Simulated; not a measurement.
# TeAs: one candidate of a structure search, part 3 of 4

Aim: relax a trial structure of TeAs and see where it ends.

DFT PBE, scalar-relativistic, plane waves, PAW.

### Step 8. Rough relaxation on the coarse mesh (after the kick)

File input.yaml:

```yaml
crystal:
  lattice:
    - [3.895336439, 0.0, 0.0]
    - [-0.2707531401, 3.9884656965, 0.0]
    - [-0.3834954792, -0.8110852053, 7.2008140638]
  atoms:
    - { symbol: Te, position: [0.9767243954, 0.242142899, 0.4965505073] }
    - { symbol: Te, position: [0.9958322358, 0.7679301571, 0.9961870402] }
    - { symbol: As, position: [0.5042668123, 0.2602061018, 0.7587468848] }
    - { symbol: As, position: [0.5231765566, 0.7297208421, 0.2485155677] }
basis:
  ecutwfc: 420
kpoints:
  mp_grid: { grid: [4, 4, 4] }
hamiltonian:
  xc: pbe
scf:
  occupations: { method: gaussian, width: 0.1 }
  lower_state_search: "off"
output:
  forces: true
  stress: true
  eigenvalues: true
relax:
  adjacent_minimum: "off"
  f_tol: 0.04
  max_steps: 70
  cell: { stress_tol: 0.4 }
```

On the command line:

```
$ dft run input.yaml --threads 1 --pin off --max-ram 2560MiB --backend cpu --events-out ev --progress --plain --runs-dir out
```

Standard output:

```text
Warning: RAYON_NUM_THREADS=1 ignored (pool sized by the plan → 1); use --threads N
Engine: dft, aarch64-unknown-linux-gnu
Pseudopotentials: kind: paw
Pseudopotential: Te, paw, valence charge 16, recommended cutoff 420 eV (normal), Te.paw
Pseudopotential: As, paw, valence charge 15, recommended cutoff 420 eV (normal), As.paw
Functional definition: PBE
  parameter kappa = 0.804
  parameter beta = 0.06672455060314922
  exchange = pbe_x(kappa = kappa, mu = beta*pi^2/3)
  correlation = pbe_c(beta = beta)
Crystal: 4 atoms, lattice volume = 111.875 Å³
Basis set: ecut = 420 eV, 2195 PW (Γ), exchange–correlation on 54×54×100 points (8 copies of the dense FFT grid, shifted against one another)
Bands: 38, of which v1, the nominal top of the filled ones, is band 31 counted from 1 (30 counted from 0)
Symmetry: 1 space group operations
Space group: P1 (ITA 1), of the structure as read, at distance tolerance 4.8e-5 Å
k-points: 36 of 64 (time reversal used)
Non-local potential: Te, projectors of the file, l = 0: 2, l = 1: 2, l = 2: 2, l = 3: 2
Non-local potential: As, projectors of the file, l = 0: 2, l = 1: 2, l = 2: 3, l = 3: 1
PAW form: soft (Blöchl's): semilocal exchange-correlation on the pseudo side does not see the compensation charge
PAW one-centre angular grid: Te, 590 points (default); XC on 64 Gauss nodes
PAW one-centre angular grid: As, 590 points (default); XC on 64 Gauss nodes
Initial density: superposition of atomic densities (neutral atoms: chi_scale 0, normalization atom), corrected by the library's trained network
Initial wavefunctions: pseudopotential atomic-orbital guess
Functional: x = pbe(κ = 0.804, μ = 0.2195149727645171), c = pbe(β = 0.06672455060314922)
SCF iter   1: F=—  HF=-23671.364951 eV  |F-HF|=—  |Δ(HF+E_count)|=         —  Δρ=2.04e-3  dr2=5.40e-3  ethr=1.77e-3  ⟨swp⟩=7.1  Hψ=5704  notcnv=0
preconditioner: auto → Kerker (q_TF=auto, 2.473 Å⁻¹)  [metal: Δε(μ)=0.086 eV  Ē_g=9.020 eV  σ=0.100 eV  W_gap=0.43  n_scr=32 (ndim 8)  ℏωp=16.5 eV  f_vac=0.005  D(μ)=1.60/eV (n_scr^D=4)]
SCF iter   2: F=—  HF=-23671.363857 eV  |F-HF|=—  |Δ(HF+E_count)|=   1.09e-3  Δρ=1.25e-3  dr2=2.01e-3  ethr=8.70e-6  ⟨swp⟩=2.5  Hψ=2878  notcnv=0
SCF iter   3: F=—  HF=-23671.364186 eV  |F-HF|=—  |Δ(HF+E_count)|=   3.29e-4  Δρ=3.61e-4  dr2=1.78e-4  ethr=3.24e-6  ⟨swp⟩=2.1  Hψ=2110  notcnv=0
SCF iter   4: F=—  HF=-23671.364079 eV  |F-HF|=—  |Δ(HF+E_count)|=   1.08e-4  Δρ=1.83e-4  dr2=4.76e-5  ethr=2.87e-7  ⟨swp⟩=2.0  Hψ=2055  notcnv=0
SCF iter   5: F=—  HF=-23671.364087 eV  |F-HF|=—  |Δ(HF+E_count)|=   8.52e-6  Δρ=7.20e-5  dr2=1.14e-5  ethr=7.67e-8  ⟨swp⟩=2.0  Hψ=2411  notcnv=0
SCF iter   6: F=—  HF=-23671.364088 eV  |F-HF|=—  |Δ(HF+E_count)|=   1.23e-6  Δρ=3.33e-5  dr2=2.12e-6  ethr=1.84e-8  ⟨swp⟩=2.0  Hψ=1981  notcnv=0
SCF iter   7: F=—  HF=-23671.364089 eV  |F-HF|=—  |Δ(HF+E_count)|=   9.65e-7  Δρ=1.03e-5  dr2=3.10e-7  ethr=3.42e-9  ⟨swp⟩=2.0  Hψ=1987  notcnv=0
SCF iter   8: F=-23671.364089 eV  HF=-23671.364089 eV  |F-HF|=6.78e-8  |Δ(HF+E_count)|=   7.99e-8  Δρ=5.27e-6  dr2=6.85e-8  ethr=1.61e-10  ⟨swp⟩=9.7  Hψ=6004  notcnv=0
SCF 1 converged in 8 iterations: F = -23671.364089 eV  dr2 = 6.85e-8
relax step   1: F+E_penalty+E_count = -23671.36408925 eV  Δ(F+E_penalty+E_count) = +0.000e0 eV  max|allowed force component| = 3.338e-1 eV/Å  Δτ_max = 0.0000 Å  P = +0.185 GPa  Ω = 111.875 Å³  (8 SCF iters, dr2 threshold 1.00e-7 eV, accepted)
Crystal: 4 atoms, lattice volume = 116.078 Å³
Basis set: ecut = 420 eV, 2263 PW (Γ), exchange–correlation on 54×54×100 points (8 copies of the dense FFT grid, shifted against one another)
Initial density: handed on by an earlier stage of this run
Initial wavefunctions: those handed on with the density
iter 1 solved again at ethr=2.46e-5 eV; its pass at ethr=3.10e-3 eV (dr2=1.52e-2 eV) is discarded
SCF iter   1: F=—  HF=-23671.428056 eV  |F-HF|=—  |Δ(HF+E_count)|=         —  Δρ=2.83e-3  dr2=1.53e-2  ethr=2.46e-5  ⟨swp⟩=1.9  Hψ=7788  notcnv=0
preconditioner: auto → LDOS  [metal: Δε(μ)=0.015 eV  Ē_g=9.003 eV  σ=0.100 eV  W_gap=0.08  n_scr=34 (ndim 8)  ℏωp=16.2 eV  f_vac=0.021  D(μ)=1.90/eV (n_scr^D=10)  β→1.0]
SCF iter   2: F=—  HF=-23671.427411 eV  |F-HF|=—  |Δ(HF+E_count)|=   6.45e-4  Δρ=1.34e-3  dr2=6.67e-3  ethr=2.46e-5  ⟨swp⟩=2.0  Hψ=2135  notcnv=0
SCF iter   3: F=—  HF=-23671.426218 eV  |F-HF|=—  |Δ(HF+E_count)|=   1.19e-3  Δρ=5.00e-4  dr2=9.17e-4  ethr=1.08e-5  ⟨swp⟩=3.0  Hψ=2552  notcnv=0
SCF iter   4: F=—  HF=-23671.426072 eV  |F-HF|=—  |Δ(HF+E_count)|=   1.47e-4  Δρ=1.17e-4  dr2=3.56e-5  ethr=1.48e-6  ⟨swp⟩=2.6  Hψ=2297  notcnv=0
SCF iter   5: F=—  HF=-23671.426041 eV  |F-HF|=—  |Δ(HF+E_count)|=   3.10e-5  Δρ=3.46e-5  dr2=1.86e-6  ethr=5.75e-8  ⟨swp⟩=2.2  Hψ=2170  notcnv=0
SCF iter   6: F=-23671.426041 eV  HF=-23671.426041 eV  |F-HF|=2.24e-8  |Δ(HF+E_count)|=   5.69e-7  Δρ=9.88e-6  dr2=1.16e-7  ethr=6.45e-10  ⟨swp⟩=7.1  Hψ=6429  notcnv=0
SCF 2 converged in 6 iterations: F = -23671.426041 eV  dr2 = 1.16e-7
relax step   2: F+E_penalty+E_count = -23671.42604119 eV  Δ(F+E_penalty+E_count) = -6.195e-2 eV  max|allowed force component| = 3.337e-1 eV/Å  Δτ_max = 0.0654 Å  P = +0.123 GPa  Ω = 116.078 Å³  energy of the carried Pulay correction = -6.315e-4 eV  (6 SCF iters, dr2 threshold 4.00e-7 eV, accepted)
Crystal: 4 atoms, lattice volume = 117.190 Å³
Basis set: ecut = 420 eV, 2281 PW (Γ), exchange–correlation on 54×54×100 points (8 copies of the dense FFT grid, shifted against one another)
iter 1 solved again at ethr=1.34e-5 eV; its pass at ethr=3.10e-3 eV (dr2=8.29e-3 eV) is discarded
SCF iter   1: F=—  HF=-23671.455412 eV  |F-HF|=—  |Δ(HF+E_count)|=         —  Δρ=1.88e-3  dr2=8.33e-3  ethr=1.34e-5  ⟨swp⟩=1.2  Hψ=7769  notcnv=0
preconditioner: auto → LDOS  [metal: Δε(μ)=0.100 eV  Ē_g=8.996 eV  σ=0.100 eV  W_gap=0.45  n_scr=34 (ndim 8)  ℏωp=16.1 eV  f_vac=0.027  D(μ)=1.32/eV (n_scr^D=2)  β→1.0]
SCF iter   2: F=—  HF=-23671.455524 eV  |F-HF|=—  |Δ(HF+E_count)|=   1.12e-4  Δρ=1.10e-3  dr2=7.26e-3  ethr=1.34e-5  ⟨swp⟩=2.0  Hψ=1690  notcnv=0
SCF iter   3: F=—  HF=-23671.454415 eV  |F-HF|=—  |Δ(HF+E_count)|=   1.11e-3  Δρ=3.00e-4  dr2=5.11e-4  ethr=1.17e-5  ⟨swp⟩=2.0  Hψ=1540  notcnv=0
SCF iter   4: F=—  HF=-23671.454356 eV  |F-HF|=—  |Δ(HF+E_count)|=   5.86e-5  Δρ=7.83e-5  dr2=1.12e-5  ethr=8.24e-7  ⟨swp⟩=2.5  Hψ=1920  notcnv=0
SCF iter   5: F=—  HF=-23671.454326 eV  |F-HF|=—  |Δ(HF+E_count)|=   2.97e-5  Δρ=2.21e-5  dr2=7.13e-7  ethr=1.80e-8  ⟨swp⟩=2.0  Hψ=2276  notcnv=0
SCF iter   6: F=-23671.454327 eV  HF=-23671.454327 eV  |F-HF|=2.24e-9  |Δ(HF+E_count)|=   2.41e-7  Δρ=7.02e-6  dr2=5.98e-8  ethr=6.45e-10  ⟨swp⟩=7.0  Hψ=6353  notcnv=0
SCF 3 converged in 6 iterations: F = -23671.454327 eV  dr2 = 5.98e-8
relax step   3: F+E_penalty+E_count = -23671.45432664 eV  Δ(F+E_penalty+E_count) = -2.829e-2 eV  max|allowed force component| = 1.884e-1 eV/Å  Δτ_max = 0.0388 Å  P = +0.076 GPa  Ω = 117.190 Å³  energy of the carried Pulay correction = -7.948e-4 eV  (6 SCF iters, dr2 threshold 4.00e-7 eV, accepted)
[... 11 lines left out ...]
relax step   4: F+E_penalty+E_count = -23671.46884108 eV  Δ(F+E_penalty+E_count) = -1.451e-2 eV  max|allowed force component| = 1.393e-1 eV/Å  Δτ_max = 0.0988 Å  P = +0.492 GPa  Ω = 117.772 Å³  energy of the carried Pulay correction = -8.795e-4 eV  (6 SCF iters, dr2 threshold 4.00e-7 eV, accepted)
[... 10 lines left out ...]
relax step   5: F+E_penalty+E_count = -23671.48404590 eV  Δ(F+E_penalty+E_count) = -1.520e-2 eV  max|allowed force component| = 1.370e-1 eV/Å  Δτ_max = 0.0528 Å  P = -0.212 GPa  Ω = 119.207 Å³  energy of the carried Pulay correction = -1.087e-3 eV  (5 SCF iters, dr2 threshold 4.00e-7 eV, accepted)
[... 11 lines left out ...]
relax step   6: F+E_penalty+E_count = -23671.49637650 eV  Δ(F+E_penalty+E_count) = -1.233e-2 eV  max|allowed force component| = 1.174e-2 eV/Å  Δτ_max = 0.0287 Å  P = -0.018 GPa  Ω = 117.820 Å³  energy of the carried Pulay correction = -8.866e-4 eV  (6 SCF iters, dr2 threshold 4.00e-7 eV, accepted)
[... 14 lines left out ...]
relax step   7: F+E_penalty+E_count = -23671.50207747 eV  Δ(F+E_penalty+E_count) = -5.701e-3 eV  max|allowed force component| = 1.079e-1 eV/Å  Δτ_max = 0.0254 Å  P = +0.241 GPa  Ω = 116.026 Å³  energy of the carried Pulay correction = -6.239e-4 eV  (9 SCF iters, accepted)
[... 11 lines left out ...]
relax step   8: F+E_penalty+E_count = -23671.50657787 eV  Δ(F+E_penalty+E_count) = -4.500e-3 eV  max|allowed force component| = 6.649e-3 eV/Å  Δτ_max = 0.0156 Å  P = +0.044 GPa  Ω = 116.996 Å³  energy of the carried Pulay correction = -7.664e-4 eV  (6 SCF iters, dr2 threshold 4.00e-7 eV, accepted)
Basis set: ecut = 420 eV, 2305 PW (Γ), exchange–correlation on 54×60×100 points (8 copies of the dense FFT grid, shifted against one another)
Initial wavefunctions: pseudopotential atomic-orbital guess (no wavefunctions were taken with the density)
iter 1 solved again at ethr=1.47e-7 eV; its pass at ethr=3.10e-3 eV (dr2=9.10e-5 eV) is discarded
SCF iter   1: F=—  HF=-23671.508224 eV  |F-HF|=—  |Δ(HF+E_count)|=         —  Δρ=2.68e-4  dr2=3.89e-6  ethr=1.47e-7  ⟨swp⟩=3.1  Hψ=8809  notcnv=0
preconditioner: auto → Resta (q_TF=auto, 2.454 Å⁻¹)  ε∞=4.2  [insulator: Δε(μ)=0.192 eV  Ē_g=9.021 eV  σ=0.100 eV  W_gap=0.82  n_scr=36 (ndim 8)  ℏωp=16.1 eV  f_vac=0.035  D(μ)=0.43/eV (n_scr^D=0)  ε∞_Penn≈4.2]
SCF iter   2: F=—  HF=-23671.509065 eV  |F-HF|=—  |Δ(HF+E_count)|=   8.41e-4  Δρ=1.38e-4  dr2=1.13e-6  ethr=6.27e-9  ⟨swp⟩=2.0  Hψ=2106  notcnv=0
SCF iter   3: F=—  HF=-23671.509361 eV  |F-HF|=—  |Δ(HF+E_count)|=   2.96e-4  Δρ=1.69e-5  dr2=6.13e-8  ethr=1.82e-9  ⟨swp⟩=2.0  Hψ=1768  notcnv=0
SCF iter   4: F=—  HF=-23671.509364 eV  |F-HF|=—  |Δ(HF+E_count)|=   3.29e-6  Δρ=2.81e-6  dr2=6.32e-9  ethr=9.89e-11  ⟨swp⟩=2.0  Hψ=2126  notcnv=0
SCF iter   5: F=—  HF=-23671.509364 eV  |F-HF|=—  |Δ(HF+E_count)|=   6.26e-8  Δρ=1.04e-6  dr2=3.88e-9  ethr=4.13e-12  ⟨swp⟩=6.2  Hψ=5155  notcnv=0
SCF iter   6: F=-23671.509364 eV  HF=-23671.509364 eV  |F-HF|=1.20e-10  |Δ(HF+E_count)|=   3.33e-9  Δρ=3.85e-7  dr2=4.62e-10  ethr=4.13e-12  ⟨swp⟩=4.6  Hψ=4173  notcnv=0
SCF 9 converged in 6 iterations: F = -23671.509364 eV  dr2 = 4.62e-10
relax step   9: F+E_penalty+E_count = -23671.50936399 eV  Δ(F+E_penalty+E_count) = -2.786e-3 eV  max|allowed force component| = 6.669e-3 eV/Å  Δτ_max = 0.0000 Å  P = +0.089 GPa  Ω = 116.996 Å³  stress off target by 1.97e-1 GPa  SCF on the basis re-selected at this cell (its energy is not comparable with the rows above)  (6 SCF iters)
basis re-selected at this cell: Δ(F+E_penalty+E_count) = -2.786e-3 eV, ΔP = +0.045 GPa vs the last step (what re-selecting the basis moved, of the pressure what is left beyond the Pulay correction that the steps carried, after the strain that the cell walked since its last selection, with what the two solves' SCF thresholds leave and, on support functions, any second-order correction that the steps lacked; it is no measure of the basis error at this ecutwfc). The dense FFT grid was sized anew with the basis: this SCF ran on 27×30×50 points, the steps before it on 27×27×50, so part of this shift can come from that change (see relax.cell in the input reference). This SCF's stress stands 1.97e-1 GPa from its target on what of the cell is left free (relax.cell.stress_tol is 4.00e-1 GPa) and its largest allowed force component is 6.67e-3 eV/Å (relax.f_tol is 4.00e-2 eV/Å): within both
SCF converged after 6 iterations
Free energy (F): -23671.509364 eV
Harris-Foulkes:  -23671.509364 eV  (|F-HF|=1.20e-10)
Internal energy: -23671.507219 eV  (E = F + TS)
E sigma→0 (E₀):  -23671.508292 eV
Entropy (-TS):   -0.002145 eV (-0.536 meV/atom)
Fermi energy:    8.537801 eV
--- Per-component energies (eV) ---
  E_band       = -1054.427518
  E_kinetic    = 562.845389
  E_local      = -6270.417238  (includes V_loc(G=0)·N_el)
  E_nonlocal   = -1962.738413
  E_hartree    = 3636.178625
  E_xc         = -405.306767
  E_vxc        = -364.245813  (∫ρ·V_xc dr)
  E_paw        = -12992.772421  (= ΣΔE_a)
  E_vpaw       = -292.229129  (= ΣTr[D̂ρ^β])
  E_aug_tail   = -0.000390  (compensation charges beyond the density's cutoff)
  E_ewald      = -6239.296004
  E_smearing   = -0.002145  (= −TS)
  E_closure    = 0.000000  (closes the sum)
  Σ components = -23671.509364   (vs F -23671.509364, Δ=0.00e0)
--- Forces (eV/Å), atoms counted from 1 ---
  atom   1  Te    -0.00146719     0.00666891     0.00119479
  atom   2  Te     0.00157358    -0.00044984     0.00446003
  atom   3  As    -0.00478027    -0.00001672     0.00045962
  atom   4  As     0.00467378    -0.00620237    -0.00611373
  max |Σ_I F_I| component: 7.13e-7 eV/Å
--- Stress (GPa, compression-positive) ---
        0.029562       0.022067       0.061955
        0.022067       0.175785       0.036170
        0.061955       0.036170       0.063037
  P = ⅓ Tr σ = 0.0895 GPa (0.895 kbar)
--- Band table (eV; the first three rows and the last of 36) ---
  k-point 0: bands = ["-28.6840", "-28.6830", "-28.6828", "-28.6809", "-28.5971", "-28.5959", "-28.5843", "-28.5822", "-28.5723", "-28.5710", "-27.3134", "-27.3132", "-27.3130", "-27.3121", "-27.2574", "-27.2571", "-27.2532", "-27.2523", "-27.2402", "-27.2400", "-5.2105", "-3.8075", "-1.8173", "1.2160", "5.2763", "5.5875", "5.6105", "7.0488", "7.0751", "7.5224", "8.0733", "9.2481", "9.4212", "10.5510", "11.6406", "12.4553", "12.9159", "12.9797"]
  k-point 1: bands = ["-28.6840", "-28.6830", "-28.6826", "-28.6811", "-28.5971", "-28.5959", "-28.5841", "-28.5824", "-28.5722", "-28.5710", "-27.3132", "-27.3132", "-27.3131", "-27.3123", "-27.2573", "-27.2572", "-27.2530", "-27.2524", "-27.2401", "-27.2400", "-5.0793", "-4.1596", "-1.2818", "0.7619", "5.4406", "5.7452", "5.8863", "6.7045", "6.7065", "6.9103", "9.0704", "9.3271", "9.9879", "10.3044", "11.2773", "12.3432", "12.7356", "12.8171"]
  k-point 2: bands = ["-28.6840", "-28.6830", "-28.6824", "-28.6814", "-28.5970", "-28.5960", "-28.5838", "-28.5827", "-28.5722", "-28.5711", "-27.3132", "-27.3131", "-27.3128", "-27.3127", "-27.2573", "-27.2572", "-27.2528", "-27.2527", "-27.2401", "-27.2400", "-4.7032", "-4.7007", "-0.2407", "-0.2390", "5.9250", "5.9276", "6.1416", "6.1445", "6.4551", "6.4572", "9.7112", "9.7126", "10.3090", "10.3111", "11.1498", "11.1524", "13.1596", "13.1611"]
  k-point 35: bands = ["-28.6838", "-28.6827", "-28.6743", "-28.6733", "-28.5995", "-28.5984", "-28.5840", "-28.5830", "-28.5696", "-28.5685", "-27.3175", "-27.3174", "-27.3120", "-27.3119", "-27.2580", "-27.2579", "-27.2527", "-27.2526", "-27.2380", "-27.2380", "-2.4334", "-2.4270", "-1.9497", "-1.9435", "3.9372", "3.9497", "4.0431", "4.0558", "7.0311", "7.0375", "7.5900", "7.5967", "10.1528", "10.1565", "10.3128", "10.3182", "17.1435", "17.1559"]
--- Relaxed structure (8 steps of the walk, 8 accepted, 1 SCFs on fresh bases) ---
  F+E_penalty+E_count = -23671.50936399 eV   max|allowed force component| = 6.669e-3 eV/Å   (the final SCF, on the basis selected at the relaxed cell)
  cell:  # Å, volume = 116.9960 Å³
    - [3.774504697296661, 0.11288563619528091, 0.103230830588223]
    - [-0.1467699954742765, 4.248497156150929, 0.23993668707538351]
    - [-0.2042748688809401, -0.43053551929817413, 7.258381717725347]
  atoms:
    - { symbol: Te, position: [0.9999514352929558, 0.24916138762978182, 0.4970472536645176] }
    - { symbol: Te, position: [0.9987494218795803, 0.7505472866237787, 0.9970967362353712] }
    - { symbol: As, position: [0.5013867161440042, 0.24964971890567023, 0.7528638297304715] }
    - { symbol: As, position: [0.4999124267834595, 0.7506416068407693, 0.25299218036963983] }
```

It took 2.3 min on 1 thread of Arm Neoverse V2, shared host; peak memory 0.41 GiB.

The steps of the relaxation:

```
step  E - E(step 1) (eV/cell)  largest force component (eV/Å)  pressure (GPa)  volume (Å³)
   1                   0.0000                          0.3338            0.18       111.87
   2                  -0.0620                          0.3337            0.12       116.08
   3                  -0.0902                          0.1884            0.08       117.19
   4                  -0.1048                          0.1393            0.49       117.77
   5                  -0.1200                          0.1370           -0.21       119.21
   6                  -0.1323                          0.0117           -0.02       117.82
   7                  -0.1380                          0.1079            0.24       116.03
   8                  -0.1425                          0.0066            0.04       117.00
   9                  -0.1453                          0.0067            0.09       117.00
```

Step 1 is the start. Step 9 repeats the geometry before it on a plane-wave basis chosen anew for that cell, so its energy need not be comparable with the rows above.

|  | before | after | change |
| --- | --- | --- | --- |
| a (Å) | 3.895 | 3.778 | -3.0 % |
| b (Å) | 3.998 | 4.258 | +6.5 % |
| c (Å) | 7.256 | 7.274 | +0.2 % |
| α (°) | 96.20 | 90.11 | -6.3 % |
| β (°) | 93.03 | 90.15 | -3.1 % |
| γ (°) | 93.88 | 90.18 | -3.9 % |
| volume (Å³/atom) | 27.97 | 29.25 | +4.6 % |
| shortest distance (Å) | 2.673 | 2.651 | -0.8 % |
| space group (0.01 Å) | P1 | P1 | same |

(Part 3 of 4 ends here.)
